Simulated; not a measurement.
# C₃H₉ClHfS₃: a spread of methods and bases, part 2 of 2

Gaussian basis; the settings change from run to run. The steps go on from the part before.

### 6 r2SCAN0/x2c-TZVPPall

This run has charge +1, multiplicity 2, finite nuclei, a point charge of -1.00 e beside it, D3(BJ) dispersion.

File in.yaml:

```yaml
crystal:
  periodic: [false, false, false]
  atoms:
    - {symbol: C, position_ang: [0.653077, -2.207271, -1.468782]}
    - {symbol: S, position_ang: [0.965425, -1.421368, 0.152737]}
    - {symbol: Hf, position_ang: [-0.752861, 0.250489, -0.146721]}
    - {symbol: Cl, position_ang: [-2.805567, -0.768618, -0.668067]}
    - {symbol: S, position_ang: [-0.096649, 1.726673, -1.932435]}
    - {symbol: C, position_ang: [1.530322, 2.121843, -1.195680]}
    - {symbol: S, position_ang: [-0.810061, 1.495333, 1.905228]}
    - {symbol: C, position_ang: [-1.425988, 0.043650, 2.830716]}
    - {symbol: H, position_ang: [1.607030, -2.319568, -1.982314]}
    - {symbol: H, position_ang: [0.196460, -3.183068, -1.312235]}
    - {symbol: H, position_ang: [-0.003173, -1.615811, -2.114749]}
    - {symbol: H, position_ang: [2.314729, 1.690496, -1.815136]}
    - {symbol: H, position_ang: [1.646675, 1.741394, -0.177126]}
    - {symbol: H, position_ang: [1.628502, 3.206029, -1.165218]}
    - {symbol: H, position_ang: [-0.740361, -0.157613, 3.652197]}
    - {symbol: H, position_ang: [-2.420444, 0.264884, 3.214173]}
    - {symbol: H, position_ang: [-1.487125, -0.867484, 2.223402]}
basis:
  gaussian: {orbitals: x2c-TZVPPall, nuclear_model: gaussian, point_charges: [{charge: -1.00, position_ang: [6.085, -0.839, -0.185]}]}
total_charge: 1
magnetization: {spin_polarized: true, initial_magnetization: 1}
hamiltonian: {xc: {name: r2SCAN0}, dispersion: d3bj}
```

Started as:

```bash
$ dft run in.yaml --threads 4 --pin off --events-out ev --progress --plain --max-ram 66560MiB --backend cuda --devices 0, --max-vram 37GiB
```

The program printed, cut to the lines that bear on the results:

```text
Warning: the engine holds no damping parameters fitted to this dispersion correction and functional, so the run takes those fitted to r2scan0 beside the three-body term, which d3bj leaves out (hamiltonian.dispersion, under Limitations)
Functional definition: r2SCAN0
  name "r2SCAN0"
  cite "Bursch, Neugebauer, Ehlert & Grimme, J. Chem. Phys. 156, 134105 (2022) doi:10.1063/5.0086040"
  cite "Furness, Kaplan, Ning, Perdew & Sun, J. Phys. Chem. Lett. 11, 8208 (2020) doi:10.1021/acs.jpclett.0c02405"
  cite "Furness, Kaplan, Ning, Perdew & Sun, J. Phys. Chem. Lett. 11, 9248 (2020) doi:10.1021/acs.jpclett.0c03077"
  parent r2scan
[...]
3265 factors; their error is unknown
[...]
mean field -458722.11047191 eV, -16857.7266268287 hartree, gradient 1.8e-5 eV, S^2 0.778387; 7 other end points of the search recorded, 0 dependent functions left out
reference -458722.11049104 eV, -16857.7266275317 hartree; 82, 81 occupied and 402, 403 virtual orbitals, 3265 factors
Total energy: -458722.35186330 eV, -16857.7354977985 hartree
Relativity: scalar
```

Run time: 13 s. Hardware: 1 × H100 (card shared with other runs) with 4 threads of AMD EPYC 7R13, shared host.

⟨S²⟩ 0.778.

### 7 SPW92/def2-mTZVP

Set apart from the defaults: relativity set to none.

Changes to in.yaml since step 6:

```diff
@@ -21,5 +21,4 @@
 basis:
-  gaussian: {orbitals: x2c-TZVPPall, nuclear_model: gaussian, point_charges: [{charge: -1.00, position_ang: [6.085, -0.839, -0.185]}]}
-total_charge: 1
-magnetization: {spin_polarized: true, initial_magnetization: 1}
-hamiltonian: {xc: {name: r2SCAN0}, dispersion: d3bj}
+  gaussian: {orbitals: def2-mTZVP}
+hamiltonian: {xc: {name: SPW92}, pseudopotentials: {relativity: none}}
+output: {forces: true}
```

Started as:

```bash
$ dft run in.yaml --threads 4 --pin off --events-out ev --progress --plain --max-ram 66560MiB --backend cpu
```

The program printed, cut to the lines that bear on the results:

```text
Functional definition: SPW92
  name "SPW92"
  cite "Dirac, Proc. Camb. Phil. Soc. 26, 376 (1930) doi:10.1017/S0305004100016108"
  cite "Slater, Phys. Rev. 81, 385 (1951) doi:10.1103/PhysRev.81.385"
  cite "Perdew & Wang, Phys. Rev. B 45, 13244 (1992) doi:10.1103/PhysRevB.45.13244"
[...]
2183 factors; their error is unknown
[...]
mean field -49414.34683832 eV, -1815.9437520610 hartree, gradient 4.2e-5 eV, S^2 0.000000; 0 other end points of the search recorded, 0 dependent functions left out
[...]
reference -49414.34689056 eV, -1815.9437539807 hartree; 52, 52 occupied and 156, 156 virtual orbitals, 2183 factors
Total energy: -49414.34689056 eV, -1815.9437539807 hartree
Atom 0 at     0.653077    -2.207271    -1.468782 Å, force     0.026330     0.130118     0.256258 eV/Å
Atom 1 at     0.965425    -1.421368     0.152737 Å, force    -0.028264     0.176849     0.135700 eV/Å
[...]
Atom 7 at    -1.425988     0.043650     2.830716 Å, force     0.084707     0.237982    -0.164142 eV/Å
Atom 8 at     1.607030    -2.319568    -1.982314 Å, force     0.263766    -0.048117    -0.172063 eV/Å
Atom 9 at     0.196460    -3.183068    -1.312235 Å, force    -0.139002    -0.285436     0.018070 eV/Å
Atom 10 at    -0.003173    -1.615811    -2.114749 Å, force    -0.217627     0.182252    -0.223370 eV/Å
Atom 11 at     2.314729     1.690496    -1.815136 Å, force     0.254342    -0.117697    -0.158814 eV/Å
Atom 12 at     1.646675     1.741394    -0.177126 Å, force     0.060849    -0.119685     0.341902 eV/Å
Atom 13 at     1.628502     3.206029    -1.165218 Å, force     0.049555     0.312848     0.024587 eV/Å
Atom 14 at    -0.740361    -0.157613     3.652197 Å, force     0.186331    -0.085185     0.242233 eV/Å
Atom 15 at    -2.420444     0.264884     3.214173 Å, force    -0.292447     0.038783     0.121631 eV/Å
Atom 16 at    -1.487125    -0.867484     2.223402 Å, force    -0.020417    -0.314247    -0.196572 eV/Å
Dipole moment:     0.307360    -0.172667     0.098661 e Å
```

Run time: 2.9 s. Hardware: 4 threads of AMD EPYC 7R13, shared host.

Largest force 0.371 eV/Å, dipole 1.76 D.

### 8 MP2/def2-mTZVP

Changes to in.yaml since step 7:

```diff
@@ -22,3 +22,4 @@
   gaussian: {orbitals: def2-mTZVP}
-hamiltonian: {xc: {name: SPW92}, pseudopotentials: {relativity: none}}
+hamiltonian: {xc: {name: HF}}
+correlation: {method: mp2}
 output: {forces: true}
```

The command is unchanged.

The program printed, cut to the lines that bear on the results:

```text
Functional definition: HF
  name "HF"
  cite "Fock, Z. Phys. 61, 126 (1930) doi:10.1007/BF01340294"
  parent pbe
[...]
2016 factors; integrals over basis functions are off by at most 1.2e-3 eV
[...]
mean field -49487.95566266 eV, -1818.6488264617 hartree, gradient 3.4e-6 eV, S^2 0.000000; 0 other end points of the search recorded, 0 dependent functions left out
23 core orbitals not correlated: weight in the atoms' cores, before any rotation towards them, 1.000 or more for the frozen orbitals, at most 0.000 for the correlated occupied ones
reference -49487.95566266 eV, -1818.6488264617 hartree; 29, 29 occupied and 156, 156 virtual orbitals, 2016 factors
second order -32.73303525 eV of doubles, -0.00000000 eV of singles
[...]
Total energy: -49520.68869791 eV, -1819.8517433199 hartree
Atom 0 at     0.653077    -2.207271    -1.468782 Å, force    -0.097649    -0.165070    -0.395256 eV/Å
[...]
Atom 7 at    -1.425988     0.043650     2.830716 Å, force    -0.142873    -0.390157     0.196486 eV/Å
Atom 8 at     1.607030    -2.319568    -1.982314 Å, force    -0.103617    -0.000417     0.024494 eV/Å
Atom 9 at     0.196460    -3.183068    -1.312235 Å, force     0.037237     0.079798    -0.046001 eV/Å
Atom 10 at    -0.003173    -1.615811    -2.114749 Å, force     0.073482    -0.113083     0.010548 eV/Å
Atom 11 at     2.314729     1.690496    -1.815136 Å, force    -0.048249     0.043617     0.073655 eV/Å
Atom 12 at     1.646675     1.741394    -0.177126 Å, force     0.057226     0.074765    -0.116198 eV/Å
Atom 13 at     1.628502     3.206029    -1.165218 Å, force     0.017232    -0.104747     0.008660 eV/Å
Atom 14 at    -0.740361    -0.157613     3.652197 Å, force    -0.077732    -0.004855    -0.070583 eV/Å
Atom 15 at    -2.420444     0.264884     3.214173 Å, force     0.087275    -0.047593    -0.023077 eV/Å
Atom 16 at    -1.487125    -0.867484     2.223402 Å, force    -0.024362     0.065522     0.130576 eV/Å
Dipole moment:     0.302107    -0.183705     0.096874 e Å
```

Wall time 14 s (4 threads of AMD EPYC 7R13, shared host).

Largest force 0.491 eV/Å, dipole 1.76 D.

### 9 PBE/def2-mTZVPP

Set apart from the defaults: charge -1, multiplicity 2, restricted open-shell orbitals, D3(BJ) dispersion, the search for lower states set to light.

Changes to in.yaml since step 8:

```diff
@@ -21,5 +21,6 @@
 basis:
-  gaussian: {orbitals: def2-mTZVP}
-hamiltonian: {xc: {name: HF}}
-correlation: {method: mp2}
-output: {forces: true}
+  gaussian: {orbitals: def2-mTZVPP}
+total_charge: -1
+magnetization: {spin_polarized: false, initial_magnetization: 1}
+hamiltonian: {xc: {name: PBE}, dispersion: d3bj}
+scf: {lower_state_search: light}
```

Launched as before.

The program printed:

```text
Functional definition: PBE
  name "PBE"
  cite "Perdew, Burke & Ernzerhof, Phys. Rev. Lett. 77, 3865 (1996) doi:10.1103/PhysRevLett.77.3865"
  parent pbe
  parameter kappa = 0.804
  parameter beta = 0.06672455060314922
  exchange = pbe_x(kappa = kappa, mu = beta*pi^2/3)
  correlation = pbe_c(beta = beta)
2408 factors; their error is unknown
mean field evaluation 1: about -49566.7194 eV, gradient 7.0e1 eV
mean field evaluation 2: about -49546.1696 eV, gradient 1.1e2 eV
mean field evaluation 4: about -49577.5662 eV, gradient 1.6e1 eV
mean field evaluation 8: about -49578.3871 eV, gradient 2.3e-1 eV
mean field evaluation 16: about -49578.3231 eV, gradient 2.0e-3 eV
mean field evaluation 32: about -49346.2154 eV, gradient 9.9e2 eV
mean field evaluation 64: about -49577.2876 eV, gradient 7.0e0 eV
mean field -49578.32306909 eV, -1821.9697673945 hartree, gradient 1.9e-5 eV, S^2 0.750000; 10 other end points of the search recorded, 0 dependent functions left out
reference -49578.32312276 eV, -1821.9697693670 hartree; 53, 52 occupied and 193, 194 virtual orbitals, 2408 factors
Total energy: -49578.93306713 eV, -1821.9921844093 hartree
```

Run time: 20 s. Hardware: 4 threads of AMD EPYC 7R13, shared host.

### 10 RPBE/def2-TZVP

Set apart from the defaults: D4 dispersion.

Changes to in.yaml since step 9:

```diff
@@ -21,6 +21,3 @@
 basis:
-  gaussian: {orbitals: def2-mTZVPP}
-total_charge: -1
-magnetization: {spin_polarized: false, initial_magnetization: 1}
-hamiltonian: {xc: {name: PBE}, dispersion: d3bj}
-scf: {lower_state_search: light}
+  gaussian: {orbitals: def2-TZVP}
+hamiltonian: {xc: {name: RPBE}, dispersion: d4}
```

Started as:

```bash
$ dft run in.yaml --threads 4 --pin off --events-out ev --progress --plain --max-ram 66560MiB --backend cuda --devices 0, --max-vram 37GiB
```

The program printed:

```text
Functional definition: RPBE
  name "RPBE"
  cite "Hammer, Hansen & Nørskov, Phys. Rev. B 59, 7413 (1999) doi:10.1103/PhysRevB.59.7413"
  cite "Perdew, Burke & Ernzerhof, Phys. Rev. Lett. 77, 3865 (1996) doi:10.1103/PhysRevLett.77.3865"
  parameter kappa = 0.804
  parameter beta = 0.06672455060314922
  exchange = rpbe_x(kappa = kappa, mu = beta*pi^2/3)
  correlation = pbe_c(beta = beta)
2320 factors; their error is unknown
mean field evaluation 1: about -49581.2580 eV, gradient 8.9e1 eV
mean field evaluation 2: about -49545.8627 eV, gradient 1.4e2 eV
mean field evaluation 4: about -49597.8515 eV, gradient 2.7e1 eV
mean field evaluation 8: about -49599.8147 eV, gradient 2.3e-1 eV
mean field evaluation 16: about -49599.7614 eV, gradient 3.0e-3 eV
mean field -49599.76142082 eV, -1822.7576122894 hartree, gradient 3.7e-5 eV, S^2 0.000000; 0 other end points of the search recorded, 0 dependent functions left out
reference -49599.76147703 eV, -1822.7576143549 hartree; 52, 52 occupied and 283, 283 virtual orbitals, 2320 factors
Total energy: -49601.39510802 eV, -1822.8176491868 hartree
```

Wall time 2.9 s (1 × H100 (card shared with other runs) with 4 threads of AMD EPYC 7R13, shared host).

### 11 The runs in one table

```
               level  charge  multiplicity               geometry  functions  energy (eV)     time
  r2SCAN0/def2-TZVPP       0             1                 shaken        443   -49578.540     16 s
   PBE0-DH/def2-TZVP       0             1                relaxed        335   -49579.573     15 s
     BLYP/def2-TZVPP       0             1                relaxed        443   -49600.688    4.3 s
   CCSD(T)/def2-TZVP       1             2                 scaled        335   -49522.104  6.4 min
r2SCAN0/x2c-TZVPPall       1             2  relaxed, point charge        484  -458722.352     13 s
    SPW92/def2-mTZVP       0             1                relaxed        208   -49414.347    2.9 s
      MP2/def2-mTZVP       0             1                relaxed        208   -49520.689     14 s
     PBE/def2-mTZVPP      -1             2                relaxed        246   -49578.933     20 s
      RPBE/def2-TZVP       0             1                relaxed        335   -49601.395    2.9 s
```

### 12 Summary of results

What follows sums up all 2 parts.

| quantity | value |
| --- | --- |
| runs | 9 |
| quickest | SPW92/def2-mTZVP, 2.9 s |
| slowest | CCSD(T)/def2-TZVP, 6.4 min |
| spread of total energies, same state and geometry | 187.0 eV |
| dipole, same state and geometry | 1.66 to 1.76 D |

What this shows: Run time spans a factor of 132, from SPW92/def2-mTZVP to CCSD(T)/def2-TZVP. The jobs differ in tasks and options as well as level. Total energies at one charge and spin differ by 187 eV between levels, so only differences within one level mean anything. At the PBE0-D4/def2-TZVP geometry and in the same state, runs without warnings or point charges leave forces up to 0.49 eV/Å (MP2/def2-mTZVP), against 52.0 eV/Å where the atoms were moved. At that geometry and state the dipole changes by 6 % between the lowest and highest value.
